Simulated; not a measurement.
# Zr2InN: structure types compared

2 trial structures of Zr2InN are relaxed, then compared.

The COD entry's cell or inner coordinates are ideal or old and differ from later refinements, so a difference from it is no clean test against experiment.

Program: an electronic-structure code. Level of theory: DFT PBE, scalar-relativistic, plane waves, PAW. These are calculated values, not measurements.

1 further run of the same task is left out (it didn't finish).

### 1 The starting structure

The structure is hexagonal, space group P6_3/mmc (No. 194). The conventional cell has a = 3.290 Å, b = 3.290 Å, c = 14.931 Å, α = 90.00°, β = 90.00°, γ = 120.00°. Around Zr (site symmetry 3m) lie 3 N at 2.27 Å. Around In (site symmetry -6m2) lie 6 Zr at 3.12 Å and 6 In at 3.29 Å. N (site symmetry -3m) is surrounded by 6 Zr at 2.27 Å.

Coordinates:

```cif
data_structure
_symmetry_space_group_name_H-M 'P6_3/mmc'
_symmetry_Int_Tables_number 194
_cell_length_a 3.2902
_cell_length_b 3.2902
_cell_length_c 14.9312
_cell_angle_alpha 90.000
_cell_angle_beta 90.000
_cell_angle_gamma 120.000
_cell_volume 139.98
loop_
_atom_site_label
_atom_site_type_symbol
_atom_site_symmetry_multiplicity
_atom_site_Wyckoff_symbol
_atom_site_fract_x
_atom_site_fract_y
_atom_site_fract_z
_atom_site_occupancy
Zr1 Zr 4 f 0.66667 0.33333 0.91616 1
In1 In 2 d 0.66667 0.33333 0.25000 1
N1 N 2 a 0.00000 0.00000 0.00000 1
```

This is candidate A: structure listed in a database for this formula (P6_3/mmc, No. 194).

### 2 Quick check of gap, pressure and forces (candidate A)

The input, input.yaml:

```yaml
crystal:
  lattice:
    - [3.2902127377, 0.0, 0.0]
    - [-1.6451063689, 2.8494078147, 0.0]
    - [0.0, 0.0, 14.93118155]
  atoms:
    - { symbol: Zr, position: [0.66666667, 0.33333333, 0.91616372] }
    - { symbol: Zr, position: [0.33333333, 0.66666667, 0.08383628] }
    - { symbol: Zr, position: [0.33333333, 0.66666667, 0.41616372] }
    - { symbol: Zr, position: [0.66666667, 0.33333333, 0.58383628] }
    - { symbol: In, position: [0.66666667, 0.33333333, 0.25] }
    - { symbol: In, position: [0.33333333, 0.66666667, 0.75] }
    - { symbol: "N", position: [0.0, 0.0, 0.0] }
    - { symbol: "N", position: [0.0, 0.0, 0.5] }
basis:
  ecutwfc: 420
kpoints:
  mp_grid: { grid: [6, 6, 2] }
hamiltonian:
  xc: pbe
scf:
  occupations: { method: gaussian, width: 0.1 }
  lower_state_search: "off"
output:
  forces: true
  stress: true
  eigenvalues: true
```

On the command line:

```bash
$ dft run input.yaml --threads 1 --pin off --max-ram 2560MiB --backend cpu --events-out ev --progress --plain --runs-dir out
```

The log of the run (excerpt; [...] marks lines left out):

```text
[...]
SCF converged after 6 iterations
Free energy (F): -28707.845545 eV
[...]
E sigma→0 (E₀):  -28707.842062 eV
Entropy (-TS):   -0.006966 eV (-0.871 meV/atom)
Fermi energy:    14.644232 eV
[...]
--- Forces (eV/Å), atoms counted from 1 ---
  atom   1  Zr    -0.00000000    -0.00000000     0.13084544
  atom   2  Zr    -0.00000000     0.00000000    -0.13084544
  atom   3  Zr     0.00000000     0.00000000     0.13084544
  atom   4  Zr    -0.00000000    -0.00000000    -0.13084544
  atom   5  In     0.00000000    -0.00000000     0.00000000
  atom   6  In     0.00000000     0.00000000     0.00000000
  atom   7  N      0.00000000    -0.00000000     0.00000000
  atom   8  N     -0.00000000    -0.00000000     0.00000000
[...]
--- Stress (GPa, compression-positive) ---
        0.686775      -0.000000       0.000000
        0.000000       0.686775       0.000000
        0.000000       0.000000       1.081577
  P = ⅓ Tr σ = 0.8184 GPa (8.184 kbar)
--- Band table (eV; the first three rows and the last of 14) ---
[...]
```

Wall time 4.5 s (1 thread of Arm Neoverse V2, shared host); peak memory 0.43 GiB.

The probe gives pressure 0.8 GPa, largest force 0.13 eV/Å, gap on this mesh none (metal). The gap decides the next run's mesh: 12×12×4 points.

### 3 Full relaxation (candidate A)

input.yaml: that of step 2 with these lines changed.

```diff
@@ -17,3 +17,3 @@
 kpoints:
-  mp_grid: { grid: [6, 6, 2] }
+  mp_grid: { grid: [12, 12, 4] }
 hamiltonian:
@@ -22,3 +22,2 @@
   occupations: { method: gaussian, width: 0.1 }
-  lower_state_search: "off"
 output:
@@ -27 +26,6 @@
   eigenvalues: true
+relax:
+  adjacent_minimum: "off"
+  f_tol: 0.01
+  max_steps: 80
+  cell: { stress_tol: 0.05 }
```

On the command line:

```bash
$ dft run input.yaml --threads 1 --pin off --max-ram 2560MiB --backend cpu --events-out ev --progress --plain --runs-dir out
```

The log of the run:

```text
Warning: RAYON_NUM_THREADS=1 ignored (pool sized by the plan → 1); use --threads N
Engine: dft, aarch64-unknown-linux-gnu
Pseudopotentials: kind: paw
Pseudopotential: Zr, paw, valence charge 12, recommended cutoff 420 eV (normal), Zr.paw
Pseudopotential: In, paw, valence charge 13, recommended cutoff 420 eV (normal), In.paw
Pseudopotential: N, paw, valence charge 5, recommended cutoff 420 eV (normal), N.paw
Functional definition: PBE
  parameter kappa = 0.804
  parameter beta = 0.06672455060314922
  exchange = pbe_x(kappa = kappa, mu = beta*pi^2/3)
  correlation = pbe_c(beta = beta)
Crystal: 8 atoms, lattice volume = 139.982 Å³
Basis set: ecut = 420 eV, 2797 PW (Γ), exchange–correlation on 48×48×200 points (8 copies of the dense FFT grid, shifted against one another)
Bands: 51, of which v1, the nominal top of the filled ones, is band 42 counted from 1 (41 counted from 0)
Symmetry: 24 space group operations
Space group: P63/mmc (ITA 194), of the structure as read, at distance tolerance 5.2e-5 Å
k-points: 57 of 576
Non-local potential: Zr, projectors of the file, l = 0: 3, l = 1: 2, l = 2: 2, l = 3: 2
Non-local potential: In, projectors of the file, l = 0: 2, l = 1: 2, l = 2: 2, l = 3: 2
Non-local potential: N, projectors of the file, l = 0: 2, l = 1: 2, l = 2: 1
PAW form: soft (Blöchl's): semilocal exchange-correlation on the pseudo side does not see the compensation charge
PAW one-centre angular grid: Zr, 590 points (default); XC on 64 Gauss nodes
PAW one-centre angular grid: In, 590 points (default); XC on 64 Gauss nodes
PAW one-centre angular grid: N, 110 points (default); XC on 64 Gauss nodes
Initial density: superposition of atomic densities (neutral atoms: chi_scale 0, normalization atom), corrected by the library's trained network
Initial wavefunctions: pseudopotential atomic-orbital guess
Functional: x = pbe(κ = 0.804, μ = 0.2195149727645171), c = pbe(β = 0.06672455060314922)
SCF iter   1: F=—  HF=-28707.782517 eV  |F-HF|=—  |Δ(HF+E_count)|=         —  Δρ=2.89e-3  dr2=8.02e-3  ethr=1.77e-3  ⟨swp⟩=5.6  Hψ=11526  notcnv=0
preconditioner: auto → Kerker (q_TF=auto, 2.506 Å⁻¹)  [metal: Δε(μ)=0.016 eV  Ē_g=10.487 eV  σ=0.100 eV  W_gap=0.09  n_scr=40 (ndim 8)  ℏωp=22.6 eV  f_vac=0.000  D(μ)=4.08/eV (n_scr^D=28)]
SCF iter   2: F=—  HF=-28707.782460 eV  |F-HF|=—  |Δ(HF+E_count)|=   5.66e-5  Δρ=1.57e-3  dr2=2.67e-3  ethr=9.55e-6  ⟨swp⟩=2.0  Hψ=5468  notcnv=0
SCF iter   3: F=—  HF=-28707.782819 eV  |F-HF|=—  |Δ(HF+E_count)|=   3.59e-4  Δρ=6.29e-4  dr2=5.62e-4  ethr=3.18e-6  ⟨swp⟩=2.1  Hψ=3454  notcnv=0
SCF iter   4: F=—  HF=-28707.782772 eV  |F-HF|=—  |Δ(HF+E_count)|=   4.74e-5  Δρ=1.23e-4  dr2=2.61e-5  ethr=6.69e-7  ⟨swp⟩=2.0  Hψ=4263  notcnv=0
SCF iter   5: F=—  HF=-28707.782636 eV  |F-HF|=—  |Δ(HF+E_count)|=   1.36e-4  Δρ=2.64e-5  dr2=8.51e-7  ethr=3.11e-8  ⟨swp⟩=2.0  Hψ=3633  notcnv=0
SCF iter   6: F=-28707.782636 eV  HF=-28707.782636 eV  |F-HF|=1.05e-8  |Δ(HF+E_count)|=   1.03e-8  Δρ=7.07e-6  dr2=6.91e-8  ethr=1.19e-10  ⟨swp⟩=10.5  Hψ=12861  notcnv=0
SCF 1 converged in 6 iterations: F = -28707.782636 eV  dr2 = 6.91e-8
relax step   1: F+E_penalty+E_count = -28707.78263626 eV  Δ(F+E_penalty+E_count) = +0.000e0 eV  max|allowed force component| = 1.003e-1 eV/Å  Δτ_max = 0.0000 Å  P = +0.925 GPa  Ω = 139.982 Å³  (6 SCF iters, dr2 threshold 1.00e-7 eV, accepted)
Crystal: 8 atoms, lattice volume = 143.145 Å³
Basis set: ecut = 420 eV, 2823 PW (Γ), exchange–correlation on 48×48×200 points (8 copies of the dense FFT grid, shifted against one another)
Initial density: handed on by an earlier stage of this run
Initial wavefunctions: those handed on with the density
iter 1 solved again at ethr=8.89e-5 eV; its pass at ethr=3.10e-3 eV (dr2=7.47e-2 eV) is discarded
SCF iter   1: F=—  HF=-28707.780864 eV  |F-HF|=—  |Δ(HF+E_count)|=         —  Δρ=3.14e-3  dr2=7.48e-2  ethr=8.89e-5  ⟨swp⟩=1.1  Hψ=15057  notcnv=0
preconditioner: auto → Kerker (q_TF=auto, 2.496 Å⁻¹)  [metal: Δε(μ)=0.058 eV  Ē_g=10.421 eV  σ=0.100 eV  W_gap=0.31  n_scr=40 (ndim 8)  ℏωp=22.4 eV  f_vac=0.000  D(μ)=3.44/eV (n_scr^D=8)]
SCF iter   2: F=—  HF=-28707.773557 eV  |F-HF|=—  |Δ(HF+E_count)|=   7.31e-3  Δρ=1.86e-3  dr2=3.13e-2  ethr=8.89e-5  ⟨swp⟩=1.0  Hψ=2907  notcnv=0
SCF iter   3: F=—  HF=-28707.768574 eV  |F-HF|=—  |Δ(HF+E_count)|=   4.98e-3  Δρ=1.36e-3  dr2=5.63e-3  ethr=3.73e-5  ⟨swp⟩=2.0  Hψ=3608  notcnv=0
SCF iter   4: F=—  HF=-28707.767586 eV  |F-HF|=—  |Δ(HF+E_count)|=   9.89e-4  Δρ=3.26e-4  dr2=1.48e-4  ethr=6.70e-6  ⟨swp⟩=2.0  Hψ=4323  notcnv=0
SCF iter   5: F=—  HF=-28707.767488 eV  |F-HF|=—  |Δ(HF+E_count)|=   9.73e-5  Δρ=8.58e-5  dr2=9.19e-6  ethr=1.76e-7  ⟨swp⟩=2.4  Hψ=4879  notcnv=0
SCF iter   6: F=-28707.767488 eV  HF=-28707.767488 eV  |F-HF|=8.55e-8  |Δ(HF+E_count)|=   8.94e-7  Δρ=1.25e-5  dr2=2.49e-7  ethr=9.52e-10  ⟨swp⟩=6.2  Hψ=13828  notcnv=0
SCF 2 converged in 6 iterations: F = -28707.767488 eV  dr2 = 2.49e-7
relax step   2: F+E_penalty+E_count = -28707.76748751 eV  Δ(F+E_penalty+E_count) = +1.515e-2 eV  max|allowed force component| = 2.272e-1 eV/Å  Δτ_max = 0.0269 Å  P = -1.351 GPa  Ω = 143.145 Å³  energy of the carried Pulay correction = -2.898e-3 eV  (6 SCF iters, dr2 threshold 8.00e-7 eV, rejected (line search))
Crystal: 8 atoms, lattice volume = 141.191 Å³
Basis set: ecut = 420 eV, 2821 PW (Γ), exchange–correlation on 48×48×200 points (8 copies of the dense FFT grid, shifted against one another)
iter 1 solved again at ethr=4.10e-5 eV; its pass at ethr=3.10e-3 eV (dr2=3.45e-2 eV) is discarded
SCF iter   1: F=—  HF=-28707.792708 eV  |F-HF|=—  |Δ(HF+E_count)|=         —  Δρ=2.14e-3  dr2=3.44e-2  ethr=4.10e-5  ⟨swp⟩=1.1  Hψ=13733  notcnv=0
preconditioner: auto → Kerker (q_TF=auto, 2.502 Å⁻¹)  [metal: Δε(μ)=0.013 eV  Ē_g=10.460 eV  σ=0.100 eV  W_gap=0.07  n_scr=40 (ndim 8)  ℏωp=22.5 eV  f_vac=0.000  D(μ)=4.10/eV (n_scr^D=28)]
SCF iter   2: F=—  HF=-28707.789395 eV  |F-HF|=—  |Δ(HF+E_count)|=   3.31e-3  Δρ=1.24e-3  dr2=1.39e-2  ethr=4.10e-5  ⟨swp⟩=1.0  Hψ=2907  notcnv=0
SCF iter   3: F=—  HF=-28707.787275 eV  |F-HF|=—  |Δ(HF+E_count)|=   2.12e-3  Δρ=9.34e-4  dr2=2.76e-3  ethr=1.65e-5  ⟨swp⟩=2.0  Hψ=3608  notcnv=0
SCF iter   4: F=—  HF=-28707.786798 eV  |F-HF|=—  |Δ(HF+E_count)|=   4.77e-4  Δρ=2.17e-4  dr2=6.59e-5  ethr=3.28e-6  ⟨swp⟩=2.1  Hψ=4331  notcnv=0
SCF iter   5: F=—  HF=-28707.786674 eV  |F-HF|=—  |Δ(HF+E_count)|=   1.24e-4  Δρ=5.87e-5  dr2=4.31e-6  ethr=7.85e-8  ⟨swp⟩=2.1  Hψ=4745  notcnv=0
SCF iter   6: F=—  HF=-28707.786664 eV  |F-HF|=—  |Δ(HF+E_count)|=   9.46e-6  Δρ=8.15e-6  dr2=1.06e-7  ethr=5.13e-9  ⟨swp⟩=2.0  Hψ=4198  notcnv=0
SCF iter   7: F=—  HF=-28707.786664 eV  |F-HF|=—  |Δ(HF+E_count)|=  2.26e-10  Δρ=1.94e-6  dr2=6.73e-9  ethr=1.26e-10  ⟨swp⟩=2.2  Hψ=3714  notcnv=0
SCF iter   8: F=—  HF=-28707.786664 eV  |F-HF|=—  |Δ(HF+E_count)|=  5.31e-10  Δρ=5.82e-7  dr2=5.50e-10  ethr=8.01e-12  ⟨swp⟩=2.0  Hψ=4128  notcnv=0
SCF iter   9: F=-28707.786664 eV  HF=-28707.786664 eV  |F-HF|=1.46e-11  |Δ(HF+E_count)|=  1.31e-10  Δρ=1.50e-7  dr2=3.93e-11  ethr=1.00e-12  ⟨swp⟩=5.5  Hψ=10258  notcnv=0
SCF 3 converged in 9 iterations: F = -28707.786664 eV  dr2 = 3.93e-11
relax step   3: F+E_penalty+E_count = -28707.78666432 eV  Δ(F+E_penalty+E_count) = -4.028e-3 eV  max|allowed force component| = 3.308e-3 eV/Å  Δτ_max = 0.0089 Å  P = -0.042 GPa  Ω = 141.191 Å³  energy of the carried Pulay correction = -1.116e-3 eV  (9 SCF iters, accepted)
Initial wavefunctions: pseudopotential atomic-orbital guess (no wavefunctions were taken with the density)
iter 1 solved again at ethr=1.81e-8 eV; its pass at ethr=3.10e-3 eV (dr2=1.52e-5 eV) is discarded
SCF iter   1: F=—  HF=-28707.787937 eV  |F-HF|=—  |Δ(HF+E_count)|=         —  Δρ=3.01e-5  dr2=1.93e-7  ethr=1.81e-8  ⟨swp⟩=3.8  Hψ=20174  notcnv=0
preconditioner: auto → Kerker (q_TF=auto, 2.502 Å⁻¹)  [metal: Δε(μ)=0.018 eV  Ē_g=10.457 eV  σ=0.100 eV  W_gap=0.10  n_scr=40 (ndim 8)  ℏωp=22.5 eV  f_vac=0.000  D(μ)=4.05/eV (n_scr^D=28)]
SCF iter   2: F=—  HF=-28707.787817 eV  |F-HF|=—  |Δ(HF+E_count)|=   1.20e-4  Δρ=1.50e-5  dr2=4.41e-8  ethr=2.30e-10  ⟨swp⟩=2.0  Hψ=4393  notcnv=0
SCF iter   3: F=—  HF=-28707.787817 eV  |F-HF|=—  |Δ(HF+E_count)|=   2.18e-7  Δρ=5.50e-6  dr2=5.75e-9  ethr=5.24e-11  ⟨swp⟩=2.0  Hψ=4016  notcnv=0
SCF iter   4: F=—  HF=-28707.787817 eV  |F-HF|=—  |Δ(HF+E_count)|=   2.99e-8  Δρ=3.90e-7  dr2=1.47e-10  ethr=6.85e-12  ⟨swp⟩=2.0  Hψ=4338  notcnv=0
SCF iter   5: F=-28707.787817 eV  HF=-28707.787817 eV  |F-HF|=7.28e-12  |Δ(HF+E_count)|=  3.64e-12  Δρ=8.13e-8  dr2=1.41e-11  ethr=1.00e-12  ⟨swp⟩=6.3  Hψ=10323  notcnv=0
SCF 4 converged in 5 iterations: F = -28707.787817 eV  dr2 = 1.41e-11
relax step   4: F+E_penalty+E_count = -28707.78781715 eV  Δ(F+E_penalty+E_count) = -1.153e-3 eV  max|allowed force component| = 3.367e-3 eV/Å  Δτ_max = 0.0000 Å  P = -0.032 GPa  Ω = 141.191 Å³  stress off target by 3.72e-2 GPa  SCF on the basis re-selected at this cell (its energy is not comparable with the rows above)  (5 SCF iters)
basis re-selected at this cell: Δ(F+E_penalty+E_count) = -1.153e-3 eV, ΔP = +0.010 GPa vs the last step (what re-selecting the basis moved, of the pressure what is left beyond the Pulay correction that the steps carried, after the strain that the cell walked since its last selection, with what the two solves' SCF thresholds leave and, on support functions, any second-order correction that the steps lacked; it is no measure of the basis error at this ecutwfc). This SCF's stress stands 3.72e-2 GPa from its target on what of the cell is left free (relax.cell.stress_tol is 5.00e-2 GPa) and its largest allowed force component is 3.37e-3 eV/Å (relax.f_tol is 1.00e-2 eV/Å): within both
SCF converged after 5 iterations
Free energy (F): -28707.787817 eV
Harris-Foulkes:  -28707.787817 eV  (|F-HF|=7.28e-12)
Internal energy: -28707.767556 eV  (E = F + TS)
E sigma→0 (E₀):  -28707.777687 eV
Entropy (-TS):   -0.020261 eV (-2.533 meV/atom)
Fermi energy:    14.456839 eV
--- Per-component energies (eV) ---
  E_band       = -277.588756
  E_kinetic    = 2085.478173
  E_local      = -4771.962665  (includes V_loc(G=0)·N_el)
  E_nonlocal   = 1138.332001
  E_hartree    = 1677.487700
  E_xc         = -1203.827203
  E_vxc        = -1123.828812  (∫ρ·V_xc dr)
  E_paw        = -20376.301483  (= ΣΔE_a)
  E_vpaw       = -960.583158  (= ΣTr[D̂ρ^β])
  E_aug_tail   = 0.000323  (compensation charges beyond the density's cutoff)
  E_ewald      = -7256.974402
  E_smearing   = -0.020261  (= −TS)
  E_closure    = -0.000000  (closes the sum)
  Σ components = -28707.787817   (vs F -28707.787817, Δ=0.00e0)
--- Forces (eV/Å), atoms counted from 1 ---
  atom   1  Zr     0.00000000     0.00000000    -0.00336721
  atom   2  Zr     0.00000000    -0.00000000     0.00336721
  atom   3  Zr    -0.00000000    -0.00000000    -0.00336721
  atom   4  Zr    -0.00000000     0.00000000     0.00336721
  atom   5  In     0.00000000     0.00000000     0.00000000
  atom   6  In     0.00000000    -0.00000000     0.00000000
  atom   7  N     -0.00000000    -0.00000000     0.00000000
  atom   8  N     -0.00000000    -0.00000000     0.00000000
  max |Σ_I F_I| component: 5.55e-17 eV/Å
--- Stress (GPa, compression-positive) ---
       -0.037225       0.000000       0.000000
        0.000000      -0.037225       0.000000
        0.000000       0.000000      -0.022900
  P = ⅓ Tr σ = -0.0324 GPa (-0.324 kbar)
--- Band table (eV; the first three rows and the last of 57) ---
  k-point 0: bands = ["-34.7019", "-34.7018", "-34.5988", "-34.5987", "-13.2327", "-13.2273", "-12.5169", "-12.5103", "-12.4532", "-12.4532", "-12.4531", "-12.4531", "-12.3754", "-12.3754", "-12.3753", "-12.3753", "-0.7137", "-0.6964", "0.0952", "0.0952", "0.0953", "0.0953", "0.1190", "0.1267", "0.3304", "0.3304", "0.3306", "0.3306", "6.1591", "6.3351", "8.0207", "8.5012", "9.6320", "9.6320", "9.6409", "9.6409", "11.2170", "12.2637", "13.8488", "14.4733", "14.8560", "14.8560", "14.8685", "14.8685", "16.0818", "16.1486", "16.3756", "16.3756", "16.5148", "16.5148", "16.6807"]
  k-point 1: bands = ["-34.7019", "-34.7018", "-34.5988", "-34.5987", "-13.2319", "-13.2281", "-12.5159", "-12.5112", "-12.4532", "-12.4532", "-12.4531", "-12.4531", "-12.3754", "-12.3754", "-12.3753", "-12.3753", "-0.7111", "-0.6990", "0.0952", "0.0952", "0.0953", "0.0953", "0.1201", "0.1256", "0.3304", "0.3304", "0.3306", "0.3306", "6.1819", "6.3057", "8.0876", "8.4249", "9.6334", "9.6334", "9.6397", "9.6397", "11.3497", "12.0692", "13.9948", "14.4163", "14.8579", "14.8579", "14.8668", "14.8668", "16.0868", "16.1298", "16.3943", "16.3943", "16.4925", "16.4925", "16.8427"]
  k-point 2: bands = ["-34.7018", "-34.7018", "-34.5987", "-34.5987", "-13.2300", "-13.2300", "-12.5136", "-12.5136", "-12.4531", "-12.4531", "-12.4531", "-12.4531", "-12.3753", "-12.3753", "-12.3753", "-12.3753", "-0.7051", "-0.7051", "0.0952", "0.0952", "0.0952", "0.0952", "0.1229", "0.1229", "0.3305", "0.3305", "0.3305", "0.3305", "6.2405", "6.2405", "8.2518", "8.2518", "9.6366", "9.6366", "9.6366", "9.6366", "11.6837", "11.6837", "14.2446", "14.2446", "14.8624", "14.8624", "14.8624", "14.8624", "16.1029", "16.1029", "16.4417", "16.4417", "16.4417", "16.4417", "17.1767"]
  k-point 56: bands = ["-34.5700", "-34.5700", "-34.5700", "-34.5700", "-13.0913", "-13.0913", "-12.9870", "-12.9870", "-12.9864", "-12.9864", "-12.7468", "-12.7468", "-12.5596", "-12.5596", "-12.5595", "-12.5595", "-0.4012", "-0.4012", "0.1894", "0.1894", "0.1922", "0.1922", "0.2094", "0.2094", "0.2246", "0.2246", "0.3472", "0.3472", "9.0358", "9.0358", "9.0437", "9.0437", "9.8776", "9.8776", "11.0945", "11.0945", "12.4583", "12.4583", "12.9048", "12.9048", "13.3950", "13.3950", "14.3953", "14.3953", "14.9380", "14.9380", "16.1058", "16.1058", "17.0785", "17.0785", "17.3884"]
--- Relaxed structure (3 steps of the walk, 2 accepted, 1 SCFs on fresh bases) ---
  F+E_penalty+E_count = -28707.78781715 eV   max|allowed force component| = 3.367e-3 eV/Å   (the final SCF, on the basis selected at the relaxed cell)
  cell:  # Å, volume = 141.1914 Å³
    - [3.3020813644858653, 2.8971722385097863e-11, 0.0]
    - [-1.6510406822680228, 2.8596863469934557, 0.0]
    - [0.0, 0.0, 14.952091886488821]
  atoms:
    - { symbol: Zr, position: [0.6666666666666667, 0.33333333333333337, 0.9167590300843926] }
    - { symbol: Zr, position: [0.3333333333333334, 0.6666666666666667, 0.0832409699156077] }
    - { symbol: Zr, position: [0.3333333333333334, 0.6666666666666667, 0.41675903008439247] }
    - { symbol: Zr, position: [0.6666666666666667, 0.33333333333333337, 0.5832409699156077] }
    - { symbol: In, position: [0.6666666666666667, 0.33333333333333337, 0.25000000000000006] }
    - { symbol: In, position: [0.3333333333333334, 0.6666666666666667, 0.7500000000000002] }
    - { symbol: N, position: [-1.5406900158089307e-35, 2.1122041729626764e-36, 0.0] }
    - { symbol: N, position: [-1.259062792765198e-35, 7.744748633751736e-36, 0.5000000000000001] }
```

Run time: 88 s. Hardware: 1 thread of Arm Neoverse V2, shared host; peak memory 0.61 GiB.

The steps of the relaxation:

| step | energy from step 1 (eV/cell) | largest force component (eV/Å) | pressure (GPa) | volume (Å³) |
| --- | --- | --- | --- | --- |
| 1 | 0.0000 | 0.1003 | 0.92 | 139.98 |
| 2 | 0.0151 | 0.2272 | -1.35 | 143.15 |
| 3 | -0.0040 | 0.0033 | -0.04 | 141.19 |
| 4 | -0.0052 | 0.0034 | -0.03 | 141.19 |

Step 1 is the start. Step 4 repeats the geometry before it on a plane-wave basis chosen anew for that cell, so its energy need not be comparable with the rows above. Step 2 was tried and not accepted.

|  | before | after | change |
| --- | --- | --- | --- |
| a (Å) | 3.290 | 3.302 | +0.4 % |
| b (Å) | 3.290 | 3.302 | +0.4 % |
| c (Å) | 14.931 | 14.952 | +0.1 % |
| volume (Å³/atom) | 17.50 | 17.65 | +0.9 % |
| shortest distance (Å) | 2.275 | 2.277 | +0.1 % |
| space group (0.01 Å) | P6_3/mmc | P6_3/mmc | same |

The run keeps the 24 symmetry operations of the start, so it could not have lowered the symmetry.

### 4 Variant: mixing.algorithm broyden, mixing.beta 0.3

input.yaml: that of step 3 with these lines changed.

```diff
@@ -22,6 +22,7 @@
   occupations: { method: gaussian, width: 0.1 }
+  mixing: { algorithm: broyden, beta: 0.3 }
 output:
   forces: true
+  eigenvalues: true
   stress: true
-  eigenvalues: true
 relax:
```

On the command line:

```bash
$ dft run input.yaml --threads 1 --pin off --max-ram 2560MiB --backend cpu --events-out ev --progress --plain --runs-dir out
```

The log of the run (excerpt; [...] marks lines left out):

```text
Warning: RAYON_NUM_THREADS=1 ignored (pool sized by the plan → 1); use --threads N
[...]
[... 5 set-up lines as earlier in the session ...]
[...]
Crystal: 8 atoms, lattice volume = 139.982 Å³
[...]
    - { symbol: Zr, position: [0.33333333333333337, 0.6666666666666666, 0.41675845261861494] }
    - { symbol: Zr, position: [0.6666666666666665, 0.3333333333333333, 0.583241547381385] }
    - { symbol: In, position: [0.6666666666666665, 0.3333333333333333, 0.24999999999999997] }
    - { symbol: In, position: [0.33333333333333337, 0.6666666666666666, 0.75] }
    - { symbol: N, position: [-2.2818117278274036e-35, 7.040680578333686e-37, 1.637531659180956e-37] }
    - { symbol: N, position: [-2.2818117278274036e-35, 7.040680578333686e-37, 0.49999999999999994] }
```

It took 97 s on 1 thread of Arm Neoverse V2, shared host; peak memory 0.6 GiB.

| run | ending | energy change | pressure (GPa) | gap (eV) | force (eV/Å) | cycles | time |
| --- | --- | --- | --- | --- | --- | --- | --- |
| step 3 | converged | 0 | 0.0 | 0.00 | 0.00 | - | 88 s |
| variant | converged | 0.0 meV/atom | 0.0 | 0.00 | 0.00 | - | 97 s |

Same state: the changed mixing leaves the energy within 0.5 meV/atom.

### 5 Candidate B: LiRhO2 type (R-3m, No. 166)

Symmetry: R-3m, No. 166, trigonal system. Conventional cell: a = 3.719 Å, b = 3.719 Å, c = 17.609 Å, α = 90.00°, β = 90.00°, γ = 120.00°. Zr (site symmetry 3m) has 3 In at 2.60 Å and 3 N at 2.60 Å as nearest neighbours. In (site symmetry -3m) has 6 Zr at 2.60 Å as nearest neighbours. Around N (site symmetry -3m) lie 6 Zr at 2.60 Å.

```xyz
4
Lattice="1.8594 1.0735 5.8696 -1.8594 1.0735 5.8696 0.0000 -2.1470 5.8696" Properties=species:S:1:pos:R:3 pbc="T T T"
Zr    0.0000    0.0000    4.4022
Zr    0.0000    0.0000   13.2066
In    0.0000    0.0000    8.8044
N     0.0000    0.0000    0.0000
```

(Part 1 of 3 ends here.)
